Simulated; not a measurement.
# Li: response to strain

Aim: deform Li (equal xx and yy strain of -2 %) and compute stress, forces and field gradients with LAPW, PAW and all-electron datasets made for the crystal.

Program: an electronic-structure code. Level of theory: DFT LDA, scalar-relativistic. These are calculated values, not measurements.

### 1 The system as given

The structure is cubic, space group Fm-3m (No. 225). The conventional cell has a = 4.404 Å, b = 4.404 Å, c = 4.404 Å, α = 90.00°, β = 90.00°, γ = 90.00°. Li (site symmetry m-3m) has 12 Li at 3.11 Å as nearest neighbours.

Structure file:

```
CELL_PARAMETERS angstrom
0.00000 2.20200 2.20200
2.20200 0.00000 2.20200
2.20200 2.20200 0.00000
ATOMIC_POSITIONS crystal
Li 0.00000 0.00000 0.00000
```

### 2 The deformed structure

Space group Fm-3m before, I4/mmm after.

### 3 LAPW, all electrons

Input file input.yaml:

```yaml
crystal:
  lattice:
    - [0.0, 2.15796, 2.202]
    - [2.15796, 0.0, 2.202]
    - [2.15796, 2.15796, 0.0]
  atoms:
    - { symbol: Li, position: [0.0, 0.0, 0.0] }
kpoints:
  mp_grid: { grid: [16, 16, 16] }
  band_path:
    path:
      - [0.0, 0.0, 0.0]
      - [0.0, 0.5, 0.5]
      - [0.25, 0.75, 0.5]
      - [0.0, 0.5, 0.0]
      - [0.0, 0.0, 0.0]
      - [0.5, 0.5, 0.0]
      - [0.37005, 0.62995, 0.0]
      - [-0.37005, 0.37005, 0.0]
      - [0.0, 0.0, 0.0]
    npoints: 5
scf:
  occupations: { method: fermi_dirac, width: 0.05 }
hamiltonian:
  xc: lda
  pseudopotentials: { kind: all_electron, lapw: { basis_error: 0.0005 } }
output:
  forces: true
  stress: true
  eigenvalues: true
```

Command:

```sh
$ dft run input.yaml --threads 1 --pin off --max-ram 3072MiB --backend cpu --events-out ev --progress --plain --runs-dir out
```

Output, shortened:

```text
LAPW: plane waves up to 4.503 Å⁻¹, error target 5.0e-4 eV per atom; small_component_spin mean_spin; Li in spheres of 1.526 Å, 3 of its electrons in bands, Dirac shells []
[...]
Pseudopotentials: kind: all_electron
Pseudopotential: Li, LAPW, valence charge 3, Koelling and Harmon's equation, gaussian nucleus
Functional definition: SPW92
[...]
Crystal: 1 atoms, lattice volume = 20.509 Å³
Basis set: ecut = 77.24370886719291 eV, 27 PW (Γ), exchange–correlation at level 2
Bands: 6, of which v1, the nominal top of the filled ones, is band 2 counted from 1 (1 counted from 0)
Symmetry: 16 space group operations
Space group: I4/mmm (ITA 139), of the structure as read, at distance tolerance 2.7e-5 Å
k-points: 349 of 4096
[...]
SCF iter   1: F=—  HF=-201.646697 eV  |F-HF|=—  |Δ(HF+E_count)|=         —  Δρ=1.64e-3  dr2=5.66e-4  ethr=1.90e-5  ⟨swp⟩=4.1  Hψ=18185  notcnv=0
[...]
SCF iter   4: F=-201.645599 eV  HF=-201.645599 eV  |F-HF|=8.68e-10  |Δ(HF+E_count)|=   1.42e-7  Δρ=1.37e-6  dr2=3.75e-10  ethr=1.86e-8  ⟨swp⟩=2.0  Hψ=5803  notcnv=0
[...]
NSCF: frozen V_eff on 41 k-points
SCF converged after 4 iterations
Free energy (F): -201.645599 eV
[...]
E sigma→0 (E₀):  -201.643813 eV
Entropy (-TS):   -0.003571 eV (-3.571 meV/atom)
Fermi energy:    0.745074 eV
[...]
--- Forces (eV/Å), atoms counted from 1 ---
  atom   1  Li     0.00000000     0.00000000    -0.00000000
[...]
--- Stress (GPa, compression-positive) ---
       -1.015821       0.000000       0.000000
        0.000000      -1.015821       0.000000
        0.000000       0.000000      -1.092726
  P = ⅓ Tr σ = -1.0415 GPa (-10.415 kbar)
--- Band table (eV; the first three rows and the last of 349) ---
  k-point 0: bands = ["-44.9016", "-2.7330", "14.7455", "14.7455", "14.7628", "18.8235"]
[...]
```

It took 3.6 s on 1 thread of Arm Neoverse V2, shared host; peak memory 0.22 GiB.

Result: pressure -1.04 GPa; no gap.

### 4 Frozen-core PAW

Input file input.yaml:

```yaml
crystal:
  lattice:
    - [0.0, 2.15796, 2.202]
    - [2.15796, 0.0, 2.202]
    - [2.15796, 2.15796, 0.0]
  atoms:
    - { symbol: Li, position: [0.0, 0.0, 0.0] }
kpoints:
  mp_grid: { grid: [16, 16, 16] }
scf:
  occupations: { method: fermi_dirac, width: 0.05 }
hamiltonian:
  xc: lda
  pseudopotentials: { kind: paw }
output:
  forces: true
  stress: true
  eigenvalues: true
  efg: { contact_densities: true }
```

Command:

```sh
$ dft run input.yaml --threads 1 --pin off --max-ram 3072MiB --backend cpu --events-out ev --progress --plain --runs-dir out
```

Output, shortened:

```text
[...]
Pseudopotentials: kind: paw
Pseudopotential: Li, paw, valence charge 3, recommended cutoff 420 eV (normal)
[... 1 set-up line as earlier in the session ...]
[...]
Crystal: 1 atoms, lattice volume = 20.509 Å³
Basis set: ecut = 420 eV, 411 PW (Γ)
Bands: 6, of which v1, the nominal top of the filled ones, is band 2 counted from 1 (1 counted from 0)
[... 2 set-up lines as earlier in the session ...]
k-points: 349 of 4096
[...]
SCF iter   1: F=—  HF=-201.644599 eV  |F-HF|=—  |Δ(HF+E_count)|=         —  Δρ=4.36e-3  dr2=1.06e-3  ethr=1.77e-3  ⟨swp⟩=3.5  Hψ=16150  notcnv=0
[...]
SCF iter   6: F=-201.640325 eV  HF=-201.640325 eV  |F-HF|=2.84e-14  |Δ(HF+E_count)|=  1.31e-12  Δρ=3.13e-9  dr2=6.06e-16  ethr=1.00e-12  ⟨swp⟩=1.5  Hψ=5896  notcnv=0
[...]
SCF converged after 6 iterations
Free energy (F): -201.640325 eV
[...]
E sigma→0 (E₀):  -201.638539 eV
Entropy (-TS):   -0.003573 eV (-3.573 meV/atom)
Fermi energy:    0.854817 eV
[...]
--- Forces (eV/Å), atoms counted from 1 ---
  atom   1  Li     0.00000000    -0.00000000     0.00000000
[...]
--- Stress (GPa, compression-positive) ---
       -1.023679       0.000000       0.000000
        0.000000      -1.023679       0.000000
        0.000000       0.000000      -1.100649
  P = ⅓ Tr σ = -1.0493 GPa (-10.493 kbar)
--- PAW observables at the nuclei: V_zz in 10²¹ V/m², potentials from the cell's mean, atoms counted from 1 ---
  atom   1  Li V_zz =    -0.001599   η = 0.0000   by run symmetry: allowed
            electrostatic potential = -160.003586 V   contact ρ = 91.653783 e/Å³
--- Band table (eV; the first three rows and the last of 349) ---
  k-point 0: bands = ["-44.7594", "-2.6225", "14.8502", "14.8502", "14.8674", "18.9243"]
[...]
```

Wall time 2.1 s (1 thread of Arm Neoverse V2, shared host); peak memory 0.32 GiB.

Read from it: pressure -1.05 GPa; no gap.

### 5 Datasets made for this crystal

Changes to input.yaml since step 4:

```diff
@@ -13,3 +13,3 @@
   xc: lda
-  pseudopotentials: { kind: paw }
+  pseudopotentials: { kind: all_electron, datasets: crystal }
 output:
```

Command:

```sh
$ dft run input.yaml --threads 1 --pin off --max-ram 3072MiB --backend cpu --events-out ev --progress --plain --runs-dir out
```

Output, shortened:

```text
[...]
[... 1 set-up line as earlier in the session ...]
Pseudopotential: Li, paw, valence charge 1, recommended cutoff 100 eV (normal), Koelling and Harmon's equation, gaussian nucleus
[... 1 set-up line as earlier in the session ...]
[...]
Crystal: 1 atoms, lattice volume = 20.509 Å³
Basis set: ecut = 100 eV, 59 PW (Γ)
Bands: 5, of which v1, the nominal top of the filled ones, is band 1 counted from 1 (0 counted from 0)
[... 2 set-up lines as earlier in the session ...]
k-points: 349 of 4096
[...]
SCF iter   1: F=—  HF=-201.645875 eV  |F-HF|=—  |Δ(HF+E_count)|=         —  Δρ=2.24e-3  dr2=1.23e-3  ethr=1.18e-4  ⟨swp⟩=3.1  Hψ=11781  notcnv=0
[...]
SCF iter   5: F=-201.645749 eV  HF=-201.645749 eV  |F-HF|=2.03e-10  |Δ(HF+E_count)|=   3.52e-7  Δρ=8.75e-7  dr2=1.52e-10  ethr=6.19e-8  ⟨swp⟩=1.8  Hψ=2026  notcnv=0
[...]
SCF converged after 5 iterations
[...]
Past the cutoffs: a stress includes 0.0001 GPa for waves and charges beyond them, in addition to the slope of what the spheres take
In the spheres:  the bands' charges fall short by 6.0e-7 e at most (sound up to 1e-3)
Fermi energy:    0.745034 eV
[...]
  The terms above E_closure are by the made datasets' own strengths, without shells solved beside the bands.
--- Forces (eV/Å), atoms counted from 1 ---
  atom   1  Li    -0.00000000     0.00000000    -0.00000000
[...]
--- Stress (GPa, compression-positive) ---
       -1.017445       0.000000       0.000000
        0.000000      -1.017445       0.000000
        0.000000       0.000000      -1.094629
  P = ⅓ Tr σ = -1.0432 GPa (-10.432 kbar)
--- PAW observables at the nuclei: V_zz in 10²¹ V/m², potentials from the cell's mean, atoms counted from 1 ---
  atom   1  Li V_zz =    -0.000939   η = 0.0000   by run symmetry: allowed
            electrostatic potential = -159.644004 V   contact ρ = 91.659901 e/Å³
--- Band table (eV; the first three rows and the last of 349) ---
  k-point 0: bands = ["-2.7330", "14.7448", "14.7448"]
[...]
```

Wall time 2.7 s (1 thread of Arm Neoverse V2, shared host); peak memory 0.26 GiB.

Result: pressure -1.04 GPa; no gap.

### 6 Side by side

Stress (GPa, compression positive):

| method | xx | yy | zz | yz | xz | xy |
| --- | --- | --- | --- | --- | --- | --- |
| LAPW | -1.02 | -1.02 | -1.09 | 0.00 | 0.00 | 0.00 |
| PAW | -1.02 | -1.02 | -1.10 | 0.00 | 0.00 | 0.00 |
| crystal datasets | -1.02 | -1.02 | -1.09 | 0.00 | 0.00 | 0.00 |

| method | pressure (GPa) | SCF cycles, all passes |
| --- | --- | --- |
| LAPW | -1.04 | 4 |
| PAW | -1.05 | 6 |
| crystal datasets | -1.04 | 5 |

### 7 Summary of results

```
                                 quantity                                              value
                                 pressure  LAPW -1.04, PAW -1.05, crystal datasets -1.04 GPa
largest shear or deviatoric stress (LAPW)                                           0.05 GPa
```

**Reading.** The largest part of the stress beyond the pressure is 0.05 GPa in size, in the zz component. No run of the undeformed cell stands beside it, so the pressure holds what the given cell had before the change. PAW: stress within 0.01 GPa of LAPW. Crystal datasets: stress within 0.01 GPa of LAPW.
